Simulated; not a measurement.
# C4H4O2Ti: single points with varied inputs

How do the results and run time of C4H4O2Ti respond when the settings are drawn wide?

Method: the settings change from run to run; program: unnamed code, Gaussian basis.

## (1) The relaxed structure

The structure was relaxed beforehand with PBE0-D4 in a triple-zeta def2 set.

SMILES `C#[C][Ti]([OH])([OH])[C]#C`, 11 atoms, charge 0, spin multiplicity 1.

Atoms are counted from 1 here; the program's logs count them from 0.

Bond lengths: C1–C2 1.215 Å, C1–H8 1.067 Å, C2–Ti3 2.035 Å, Ti3–O4 1.773 Å, Ti3–O5 1.773 Å, Ti3–C6 2.035 Å, O4–H9 0.959 Å, O5–H10 0.959 Å, C6–C7 1.215 Å, C7–H11 1.067 Å. Angles: C2–C1–H8 179.8°, C1–C2–Ti3 178.8°, C2–Ti3–O4 110.2°, C2–Ti3–O5 110.2°, C2–Ti3–C6 105.8°, O4–Ti3–O5 110.1°, O4–Ti3–C6 110.2°, O5–Ti3–C6 110.2°, Ti3–O4–H9 132.7°, Ti3–O5–H10 132.6°, Ti3–C6–C7 178.8°, C6–C7–H11 179.8°.

## (2) PBE/def2-TZVP

Set apart from the defaults: unrestricted orbitals, D4 dispersion, the search for lower states set to full.

File in.yaml:

```yaml
crystal:
  periodic: [false, false, false]
  atoms:
    - {symbol: C, position_ang: [1.152190, -2.472792, 0.893502]}
    - {symbol: C, position_ang: [0.785305, -1.326261, 0.726983]}
    - {symbol: Ti, position_ang: [0.151019, 0.581428, 0.414544]}
    - {symbol: O, position_ang: [-0.835544, 1.131331, 1.781560]}
    - {symbol: O, position_ang: [1.540236, 1.661058, 0.193050]}
    - {symbol: C, position_ang: [-0.969990, 0.520894, -1.282202]}
    - {symbol: C, position_ang: [-1.635120, 0.460758, -2.297512]}
    - {symbol: H, position_ang: [1.472682, -3.480385, 1.036940]}
    - {symbol: H, position_ang: [-1.641655, 0.795391, 2.178831]}
    - {symbol: H, position_ang: [2.264620, 1.667010, -0.436053]}
    - {symbol: H, position_ang: [-2.218541, 0.404668, -3.189144]}
basis:
  gaussian: {orbitals: def2-TZVP}
magnetization: {spin_polarized: true, initial_magnetization: 0}
hamiltonian: {xc: {name: PBE}, dispersion: d4}
scf: {lower_state_search: full}
```

Started as:

```sh
dft run in.yaml --threads 4 --pin off --events-out ev --progress --plain --max-ram 11315MiB
```

The log of the run:

```text
Functional definition: PBE
  name "PBE"
  cite "Perdew, Burke & Ernzerhof, Phys. Rev. Lett. 77, 3865 (1996) doi:10.1103/PhysRevLett.77.3865"
  parent pbe
  parameter kappa = 0.804
  parameter beta = 0.06672455060314922
  exchange = pbe_x(kappa = kappa, mu = beta*pi^2/3)
  correlation = pbe_c(beta = beta)
1611 factors; their error is unknown
mean field evaluation 1: about -31383.5441 eV, gradient 8.2e1 eV
mean field evaluation 2: about -30900.9938 eV, gradient 3.9e2 eV
mean field evaluation 4: about -31362.3887 eV, gradient 1.1e2 eV
mean field evaluation 8: about -31409.7737 eV, gradient 1.1e0 eV
mean field evaluation 16: about -31356.6362 eV, gradient 8.3e1 eV
mean field evaluation 32: about -31357.7910 eV, gradient 8.3e1 eV
mean field evaluation 64: about -31409.7602 eV, gradient 1.3e-3 eV
mean field evaluation 96: about -31409.7602 eV, gradient 2.3e-5 eV
mean field evaluation 128: about -31350.0196 eV, gradient 1.2e2 eV
mean field evaluation 160: about -31409.7865 eV, gradient 3.4e-1 eV
mean field -31409.76017830 eV, -1154.2873962525 hartree, gradient 1.5e-5 eV, S^2 0.000000; 5 other end points of the search recorded, 0 dependent functions left out
reference -31409.76023309 eV, -1154.2873982658 hartree; 33, 33 occupied and 222, 222 virtual orbitals, 1611 factors
Total energy: -31410.02743499 eV, -1154.2972177548 hartree
```

Run time: 11 s. Hardware: 4 threads of Intel Xeon 6975P-C, shared host; peak memory 0.96 GiB.

⟨S²⟩ 0.000.

## (3) HF/pcseg-2

Set apart from the defaults: the search for lower states set to light.

Changes to in.yaml since step 2:

```diff
@@ -15,5 +15,5 @@
 basis:
-  gaussian: {orbitals: def2-TZVP}
-magnetization: {spin_polarized: true, initial_magnetization: 0}
-hamiltonian: {xc: {name: PBE}, dispersion: d4}
-scf: {lower_state_search: full}
+  gaussian: {orbitals: pcseg-2}
+hamiltonian: {xc: {name: HF}}
+scf: {lower_state_search: light}
+output: {forces: true}
```

The command is unchanged.

The log of the run, cut to the lines that bear on the results:

```text
Functional definition: HF
  name "HF"
  cite "Fock, Z. Phys. 61, 126 (1930) doi:10.1007/BF01340294"
  parent pbe
[...]
2227 factors; their error is unknown
[...]
mean field -31348.07537753 eV, -1152.0205216356 hartree, gradient 2.0e-5 eV, S^2 0.000000; 0 other end points of the search recorded, 0 dependent functions left out
[...]
reference -31348.07537753 eV, -1152.0205216356 hartree; 33, 33 occupied and 259, 259 virtual orbitals, 2227 factors
Total energy: -31348.07537753 eV, -1152.0205216356 hartree
Atom 0 at     1.152190    -2.472792     0.893502 Å, force    -0.529424     1.651854    -0.241172 eV/Å
Atom 1 at     0.785305    -1.326261     0.726983 Å, force     0.848994    -2.619049     0.396658 eV/Å
Atom 2 at     0.151019     0.581428     0.414544 Å, force     0.148130     0.606800     0.426204 eV/Å
Atom 3 at    -0.835544     1.131331     1.781560 Å, force    -1.022016    -0.525067     0.413963 eV/Å
Atom 4 at     1.540236     1.661058     0.193050 Å, force     0.867794    -0.102750    -0.854787 eV/Å
Atom 5 at    -0.969990     0.520894    -1.282202 Å, force    -1.525325    -0.119522    -2.322843 eV/Å
Atom 6 at    -1.635120     0.460758    -2.297512 Å, force     0.958798     0.085203     1.463302 eV/Å
Atom 7 at     1.472682    -3.480385     1.036940 Å, force    -0.135956     0.436440    -0.057867 eV/Å
Atom 8 at    -1.641655     0.795391     2.178831 Å, force     0.984531     0.482925    -0.418840 eV/Å
Atom 9 at     2.264620     1.667010    -0.436053 Å, force    -0.846554     0.074081     0.810055 eV/Å
Atom 10 at    -2.218541     0.404668    -3.189144 Å, force     0.251029     0.029086     0.385328 eV/Å
Dipole moment:    -0.058863    -0.238167    -0.167121 e Å
```

Wall time 3.5 s (4 threads of Intel Xeon 6975P-C, shared host); peak memory 1.2 GiB.

Largest force 2.782 eV/Å, dipole 1.43 D.

## (4) SPW92/cc-pVDZ

Set apart from the defaults: atoms shaken by 0.08 Å.

File in.yaml:

```yaml
crystal:
  periodic: [false, false, false]
  atoms:
    - {symbol: C, position_ang: [1.212237, -2.433870, 0.901016]}
    - {symbol: C, position_ang: [0.705079, -1.218127, 0.717263]}
    - {symbol: Ti, position_ang: [0.203136, 0.626938, 0.443835]}
    - {symbol: O, position_ang: [-0.909639, 1.080833, 1.883553]}
    - {symbol: O, position_ang: [1.672873, 1.540810, 0.338953]}
    - {symbol: C, position_ang: [-0.985036, 0.476480, -1.449064]}
    - {symbol: C, position_ang: [-1.603054, 0.516721, -2.350405]}
    - {symbol: H, position_ang: [1.554211, -3.561565, 1.084710]}
    - {symbol: H, position_ang: [-1.627753, 0.720195, 2.359223]}
    - {symbol: H, position_ang: [2.276480, 1.806045, -0.491850]}
    - {symbol: H, position_ang: [-2.250011, 0.468222, -3.228430]}
basis:
  gaussian: {orbitals: cc-pVDZ}
hamiltonian: {xc: {name: SPW92}}
output: {forces: true}
```

Same command.

The log of the run, cut to the lines that bear on the results:

```text
Functional definition: SPW92
  name "SPW92"
  cite "Dirac, Proc. Camb. Phil. Soc. 26, 376 (1930) doi:10.1017/S0305004100016108"
  cite "Slater, Phys. Rev. 81, 385 (1951) doi:10.1103/PhysRev.81.385"
  cite "Perdew & Wang, Phys. Rev. B 45, 13244 (1992) doi:10.1103/PhysRevB.45.13244"
[...]
1687 factors; their error is unknown
[...]
mean field -31296.64548693 eV, -1150.1305080164 hartree, gradient 1.5e-5 eV, S^2 0.000000; 0 other end points of the search recorded, 0 dependent functions left out
[...]
reference -31296.64556362 eV, -1150.1305108348 hartree; 33, 33 occupied and 114, 114 virtual orbitals, 1687 factors
Total energy: -31296.64556362 eV, -1150.1305108348 hartree
Atom 0 at     1.212237    -2.433870     0.901016 Å, force    -1.727664     3.028598    -0.395517 eV/Å
Atom 1 at     0.705079    -1.218127     0.717263 Å, force     2.848123    -6.586875     0.992403 eV/Å
Atom 2 at     0.203136     0.626938     0.443835 Å, force    -3.761602     0.521990     0.059067 eV/Å
Atom 3 at    -0.909639     1.080833     1.883553 Å, force     3.527901     0.623172    -3.060860 eV/Å
Atom 4 at     1.672873     1.540810     0.338953 Å, force     2.168272     1.248803    -2.371306 eV/Å
Atom 5 at    -0.985036     0.476480    -1.449064 Å, force    12.769422    -0.236411    18.594378 eV/Å
Atom 6 at    -1.603054     0.516721    -2.350405 Å, force   -11.800059     0.394311   -17.032988 eV/Å
Atom 7 at     1.554211    -3.561565     1.084710 Å, force    -0.779089     2.712407    -0.467120 eV/Å
Atom 8 at    -1.627753     0.720195     2.359223 Å, force    -1.849492    -1.054842     1.117596 eV/Å
Atom 9 at     2.276480     1.806045    -0.491850 Å, force    -1.655922    -0.786875     2.313216 eV/Å
Atom 10 at    -2.250011     0.468222    -3.228430 Å, force     0.260110     0.135719     0.251131 eV/Å
Dipole moment:     0.243780    -0.214964    -0.027720 e Å
```

Run time: 0.85 s. Hardware: 4 threads of Intel Xeon 6975P-C, shared host.

Largest force 22.558 eV/Å, dipole 1.57 D.

## (5) B3LYP5/6-31G*

Options: a grid of angular degree 11, relativity set to none.

File in.yaml:

```yaml
crystal:
  periodic: [false, false, false]
  atoms:
    - {symbol: C, position_ang: [1.152190, -2.472792, 0.893502]}
    - {symbol: C, position_ang: [0.785305, -1.326261, 0.726983]}
    - {symbol: Ti, position_ang: [0.151019, 0.581428, 0.414544]}
    - {symbol: O, position_ang: [-0.835544, 1.131331, 1.781560]}
    - {symbol: O, position_ang: [1.540236, 1.661058, 0.193050]}
    - {symbol: C, position_ang: [-0.969990, 0.520894, -1.282202]}
    - {symbol: C, position_ang: [-1.635120, 0.460758, -2.297512]}
    - {symbol: H, position_ang: [1.472682, -3.480385, 1.036940]}
    - {symbol: H, position_ang: [-1.641655, 0.795391, 2.178831]}
    - {symbol: H, position_ang: [2.264620, 1.667010, -0.436053]}
    - {symbol: H, position_ang: [-2.218541, 0.404668, -3.189144]}
basis:
  gaussian: {orbitals: "6-31G*", final_grid: {core_spheres: 5, valence_spheres: 4, degree: 11}}
hamiltonian: {xc: {name: B3LYP5}, pseudopotentials: {relativity: none}}
output: {forces: true}
```

Same command.

The log of the run, cut to the lines that bear on the results:

```text
Functional definition: B3LYP5
  name "B3LYP5"
  cite "Stephens, Devlin, Chabalowski & Frisch, J. Phys. Chem. 98, 11623 (1994) doi:10.1021/j100096a001"
  cite "Becke, Phys. Rev. A 38, 3098 (1988) doi:10.1103/PhysRevA.38.3098"
  cite "Lee, Yang & Parr, Phys. Rev. B 37, 785 (1988) doi:10.1103/PhysRevB.37.785"
  cite "Vosko, Wilk & Nusair, Can. J. Phys. 58, 1200 (1980) doi:10.1139/p80-159"
[...]
1322 factors; integrals over basis functions are off by at most 8.8e-4 eV
[...]
mean field -31413.29608343 eV, -1154.4173383692 hartree, gradient 5.9e-6 eV, S^2 0.000000; 0 other end points of the search recorded, 0 dependent functions left out
[...]
reference -31413.29645941 eV, -1154.4173521862 hartree; 33, 33 occupied and 101, 101 virtual orbitals, 1322 factors
Total energy: -31413.29645941 eV, -1154.4173521862 hartree
[...]
Atom 1 at     0.785305    -1.326261     0.726983 Å, force    -0.308276     0.964726    -0.139580 eV/Å
Atom 2 at     0.151019     0.581428     0.414544 Å, force     0.006990     0.035232     0.024234 eV/Å
Atom 3 at    -0.835544     1.131331     1.781560 Å, force     0.244425     0.173321    -0.053664 eV/Å
Atom 4 at     1.540236     1.661058     0.193050 Å, force    -0.181354     0.078882     0.231482 eV/Å
Atom 5 at    -0.969990     0.520894    -1.282202 Å, force     0.559957     0.050975     0.854280 eV/Å
Atom 6 at    -1.635120     0.460758    -2.297512 Å, force    -0.506902    -0.073602    -0.782858 eV/Å
Atom 7 at     1.472682    -3.480385     1.036940 Å, force     0.054453    -0.105454     0.046258 eV/Å
Atom 8 at    -1.641655     0.795391     2.178831 Å, force    -0.411262    -0.215866     0.161107 eV/Å
Atom 9 at     2.264620     1.667010    -0.436053 Å, force     0.346562    -0.047045    -0.346319 eV/Å
Atom 10 at    -2.218541     0.404668    -3.189144 Å, force    -0.073382     0.029003    -0.100067 eV/Å
Dipole moment:    -0.052504    -0.212279    -0.148980 e Å
```

Run time: 1.2 s. Hardware: 4 threads of Intel Xeon 6975P-C, shared host.

Largest force 1.023 eV/Å, dipole 1.27 D.

## (6) SPW92/6-31G

Options: relativity set to scalar, high accuracy.

Changes to in.yaml since step 5:

```diff
@@ -15,4 +15,5 @@
 basis:
-  gaussian: {orbitals: "6-31G*", final_grid: {core_spheres: 5, valence_spheres: 4, degree: 11}}
-hamiltonian: {xc: {name: B3LYP5}, pseudopotentials: {relativity: none}}
+  gaussian: {orbitals: 6-31G}
+hamiltonian: {xc: {name: SPW92}, pseudopotentials: {relativity: scalar}}
+accuracy: high
 output: {forces: true}
```

The command is unchanged.

The log of the run, cut to the lines that bear on the results:

```text
Functional definition: SPW92
  name "SPW92"
  cite "Dirac, Proc. Camb. Phil. Soc. 26, 376 (1930) doi:10.1017/S0305004100016108"
  cite "Slater, Phys. Rev. 81, 385 (1951) doi:10.1103/PhysRev.81.385"
  cite "Perdew & Wang, Phys. Rev. B 45, 13244 (1992) doi:10.1103/PhysRevB.45.13244"
[...]
2269 factors; integrals over basis functions are off by at most 6.1e-9 eV
[...]
mean field -31399.29606470 eV, -1153.9028471705 hartree, gradient 9.2e-8 eV, S^2 0.000000; 0 other end points of the search recorded, 0 dependent functions left out
[...]
reference -31399.29607123 eV, -1153.9028474103 hartree; 33, 33 occupied and 58, 58 virtual orbitals, 2269 factors
Total energy: -31399.29607123 eV, -1153.9028474103 hartree
Relativity: scalar
Atom 0 at     1.152190    -2.472792     0.893502 Å, force     0.544827    -1.690761     0.251173 eV/Å
Atom 1 at     0.785305    -1.326261     0.726983 Å, force    -0.848573     2.637677    -0.389728 eV/Å
Atom 2 at     0.151019     0.581428     0.414544 Å, force    -0.024909    -0.091604    -0.064216 eV/Å
Atom 3 at    -0.835544     1.131331     1.781560 Å, force     0.987713     0.005383    -0.858240 eV/Å
Atom 4 at     1.540236     1.661058     0.193050 Å, force    -1.098693    -0.459545     0.538729 eV/Å
Atom 5 at    -0.969990     0.520894    -1.282202 Å, force     1.533543     0.130747     2.337033 eV/Å
Atom 6 at    -1.635120     0.460758    -2.297512 Å, force    -0.983103    -0.082404    -1.498222 eV/Å
Atom 7 at     1.472682    -3.480385     1.036940 Å, force     0.131670    -0.420281     0.056807 eV/Å
Atom 8 at    -1.641655     0.795391     2.178831 Å, force    -0.990130    -0.222273     0.662127 eV/Å
Atom 9 at     2.264620     1.667010    -0.436053 Å, force     0.989819     0.219822    -0.664232 eV/Å
Atom 10 at    -2.218541     0.404668    -3.189144 Å, force    -0.242165    -0.026760    -0.371230 eV/Å
Dipole moment:    -0.065739    -0.265690    -0.186522 e Å
```

Run time: 2.4 s. Hardware: 4 threads of Intel Xeon 6975P-C, shared host.

Largest force 2.798 eV/Å, dipole 1.59 D.

## (7) LC-wPBE/cc-pVTZ-DK

This run has unrestricted orbitals, high accuracy, the search for lower states set to full.

Changes to in.yaml since step 6:

```diff
@@ -15,5 +15,6 @@
 basis:
-  gaussian: {orbitals: 6-31G}
-hamiltonian: {xc: {name: SPW92}, pseudopotentials: {relativity: scalar}}
+  gaussian: {orbitals: cc-pVTZ-DK}
+magnetization: {spin_polarized: true, initial_magnetization: 0}
+hamiltonian: {xc: {name: LC-wPBE}}
 accuracy: high
-output: {forces: true}
+scf: {lower_state_search: full}
```

The command is unchanged.

The log of the run, cut to the lines that bear on the results:

```text
Functional definition: LC-wPBE
  name "LC-wPBE"
  cite "Vydrov & Scuseria, J. Chem. Phys. 125, 234109 (2006) doi:10.1063/1.2409292"
  cite "Heyd & Scuseria, J. Chem. Phys. 120, 7274 (2004) doi:10.1063/1.1668634"
  cite "Ernzerhof & Perdew, J. Chem. Phys. 109, 3313 (1998) doi:10.1063/1.476928"
  cite "Perdew, Burke & Ernzerhof, Phys. Rev. Lett. 77, 3865 (1996) doi:10.1103/PhysRevLett.77.3865"
  parent pbe
[...]
5210 factors; integrals over basis functions are off by at most 1.5e-8 eV
1000 factors; integrals over basis functions are off by at most 1.8e-9 eV
[...]
mean field -31537.59948343 eV, -1158.9854040633 hartree, gradient 5.5e-8 eV, S^2 0.000000; 5 other end points of the search recorded, 0 dependent functions left out
reference -31537.59948343 eV, -1158.9854040634 hartree; 33, 33 occupied and 271, 271 virtual orbitals, 5210 factors
Total energy: -31537.59948343 eV, -1158.9854040634 hartree
Relativity: scalar
```

It took 66 s on 4 threads of Intel Xeon 6975P-C, shared host; peak memory 3.4 GiB.

⟨S²⟩ 0.000.

## (8) PBEsol/pcseg-2

Options: atoms shaken by 0.03 Å, D3(BJ) dispersion.

File in.yaml:

```yaml
crystal:
  periodic: [false, false, false]
  atoms:
    - {symbol: C, position_ang: [1.218206, -2.470551, 0.927509]}
    - {symbol: C, position_ang: [0.745530, -1.339254, 0.714782]}
    - {symbol: Ti, position_ang: [0.126853, 0.561832, 0.376828]}
    - {symbol: O, position_ang: [-0.789541, 1.153173, 1.781956]}
    - {symbol: O, position_ang: [1.548690, 1.673619, 0.204954]}
    - {symbol: C, position_ang: [-0.988826, 0.520532, -1.298351]}
    - {symbol: C, position_ang: [-1.675368, 0.473923, -2.306212]}
    - {symbol: H, position_ang: [1.457486, -3.493114, 1.062297]}
    - {symbol: H, position_ang: [-1.651630, 0.796967, 2.149989]}
    - {symbol: H, position_ang: [2.272873, 1.668309, -0.490649]}
    - {symbol: H, position_ang: [-2.201073, 0.465754, -3.196414]}
basis:
  gaussian: {orbitals: pcseg-2}
hamiltonian: {xc: {name: PBEsol}, dispersion: d3bj}
output: {forces: true}
```

Same command.

The log of the run, cut to the lines that bear on the results:

```text
Functional definition: PBEsol
  name "PBEsol"
  cite "Perdew et al., Phys. Rev. Lett. 100, 136406 (2008) doi:10.1103/PhysRevLett.100.136406"
  cite "Perdew, Burke & Ernzerhof, Phys. Rev. Lett. 77, 3865 (1996) doi:10.1103/PhysRevLett.77.3865"
  parent pbesol
[...]
1593 factors; their error is unknown
[...]
mean field -31352.84273300 eV, -1152.1957187177 hartree, gradient 1.5e-5 eV, S^2 0.000000; 0 other end points of the search recorded, 0 dependent functions left out
[...]
reference -31352.84278755 eV, -1152.1957207223 hartree; 33, 33 occupied and 259, 259 virtual orbitals, 1593 factors
Total energy: -31352.96176237 eV, -1152.2000929664 hartree
Atom 0 at     1.218206    -2.470551     0.927509 Å, force    -1.068824     1.844809    -0.439190 eV/Å
Atom 1 at     0.745530    -1.339254     0.714782 Å, force     0.729295    -1.280217     0.292300 eV/Å
Atom 2 at     0.126853     0.561832     0.376828 Å, force     0.908621     0.605021     0.234242 eV/Å
Atom 3 at    -0.789541     1.153173     1.781956 Å, force    -1.366351    -0.524160     0.559377 eV/Å
Atom 4 at     1.548690     1.673619     0.204954 Å, force     0.546662    -0.425678    -1.009034 eV/Å
Atom 5 at    -0.988826     0.520532    -1.298351 Å, force     0.096507    -0.013660     0.314234 eV/Å
Atom 6 at    -1.675368     0.473923    -2.306212 Å, force     0.686614     0.080630     0.917732 eV/Å
Atom 7 at     1.457486    -3.493114     1.062297 Å, force     0.363773    -0.662452     0.148522 eV/Å
Atom 8 at    -1.651630     0.796967     2.149989 Å, force     1.172418     0.483742    -0.493116 eV/Å
Atom 9 at     2.272873     1.668309    -0.490649 Å, force    -1.069269    -0.038540     0.988072 eV/Å
Atom 10 at    -2.201073     0.465754    -3.196414 Å, force    -0.999447    -0.069495    -1.513140 eV/Å
Dipole moment:    -0.115469    -0.205763    -0.188508 e Å
```

Run time: 2.2 s. Hardware: 4 threads of Intel Xeon 6975P-C, shared host.

Largest force 2.177 eV/Å, dipole 1.45 D.

## (9) RPBE/ANO-RCC-VTZP

This run has multiplicity 3, coordinates scaled by 0.96, D3(BJ) dispersion, high accuracy.

File in.yaml:

```yaml
crystal:
  periodic: [false, false, false]
  atoms:
    - {symbol: C, position_ang: [1.106102, -2.373880, 0.857762]}
    - {symbol: C, position_ang: [0.753892, -1.273211, 0.697904]}
    - {symbol: Ti, position_ang: [0.144978, 0.558171, 0.397962]}
    - {symbol: O, position_ang: [-0.802122, 1.086078, 1.710298]}
    - {symbol: O, position_ang: [1.478627, 1.594615, 0.185328]}
    - {symbol: C, position_ang: [-0.931190, 0.500058, -1.230914]}
    - {symbol: C, position_ang: [-1.569715, 0.442327, -2.205612]}
    - {symbol: H, position_ang: [1.413774, -3.341170, 0.995462]}
    - {symbol: H, position_ang: [-1.575989, 0.763575, 2.091677]}
    - {symbol: H, position_ang: [2.174035, 1.600329, -0.418611]}
    - {symbol: H, position_ang: [-2.129800, 0.388481, -3.061578]}
basis:
  gaussian: {orbitals: ANO-RCC-VTZP}
magnetization: {spin_polarized: true, initial_magnetization: 2}
hamiltonian: {xc: {name: RPBE}, dispersion: d3bj}
accuracy: high
```

Launched as before.

The log of the run, cut to the lines that bear on the results:

```text
Functional definition: RPBE
  name "RPBE"
  cite "Hammer, Hansen & Nørskov, Phys. Rev. B 59, 7413 (1999) doi:10.1103/PhysRevB.59.7413"
  cite "Perdew, Burke & Ernzerhof, Phys. Rev. Lett. 77, 3865 (1996) doi:10.1103/PhysRevLett.77.3865"
[...]
5500 factors; integrals over basis functions are off by at most 3.9e-9 eV
[...]
mean field -31543.81087532 eV, -1159.2136685050 hartree, gradient 2.2e-8 eV, S^2 2.004246; 10 other end points of the search recorded, 0 dependent functions left out
reference -31543.81088386 eV, -1159.2136688187 hartree; 34, 32 occupied and 261, 263 virtual orbitals, 5500 factors
Total energy: -31545.49857610 eV, -1159.2756903649 hartree
Relativity: scalar
```

It took 2.1 min on 4 threads of Intel Xeon 6975P-C, shared host; peak memory 3.9 GiB.

⟨S²⟩ 2.004.

## (10) All runs side by side

| level | charge | multiplicity | geometry | functions | energy (eV) | time |
| --- | --- | --- | --- | --- | --- | --- |
| PBE/def2-TZVP | 0 | 1 | relaxed | 255 | -31410.027 | 11 s |
| HF/pcseg-2 | 0 | 1 | relaxed | 292 | -31348.075 | 3.5 s |
| SPW92/cc-pVDZ | 0 | 1 | shaken | 147 | -31296.646 | 0.85 s |
| B3LYP5/6-31G* | 0 | 1 | relaxed | 134 | -31413.296 | 1.2 s |
| SPW92/6-31G | 0 | 1 | relaxed | 91 | -31399.296 | 2.4 s |
| LC-wPBE/cc-pVTZ-DK | 0 | 1 | relaxed | 304 | -31537.599 | 66 s |
| PBEsol/pcseg-2 | 0 | 1 | shaken | 292 | -31352.962 | 2.2 s |
| RPBE/ANO-RCC-VTZP | 0 | 3 | scaled | 295 | -31545.499 | 2.1 min |

## (11) Outcome

| quantity | value |
| --- | --- |
| runs | 8 |
| quickest | SPW92/cc-pVDZ, 0.85 s |
| slowest | RPBE/ANO-RCC-VTZP, 2.1 min |
| spread of total energies, same state and geometry | 189.5 eV |
| dipole, same state and geometry | 1.27 to 1.59 D |

Run time spans a factor of 147, from SPW92/cc-pVDZ to RPBE/ANO-RCC-VTZP. The jobs differ in tasks and options as well as level. Total energies at one charge and spin differ by 190 eV between levels, so only differences within one level mean anything. Some of these runs are scalar-relativistic and others not, which shifts the totals of all-electron atoms past neon by several eV an atom and more; core potentials, where a basis has them, take the core out of the total altogether. At the PBE0-D4/def2-TZVP geometry and in the same state, the sound runs without point charges leave forces up to 2.80 eV/Å (SPW92/6-31G), against 22.6 eV/Å where the atoms were moved. At that geometry and state the dipole changes by 25 % between the lowest and highest value.
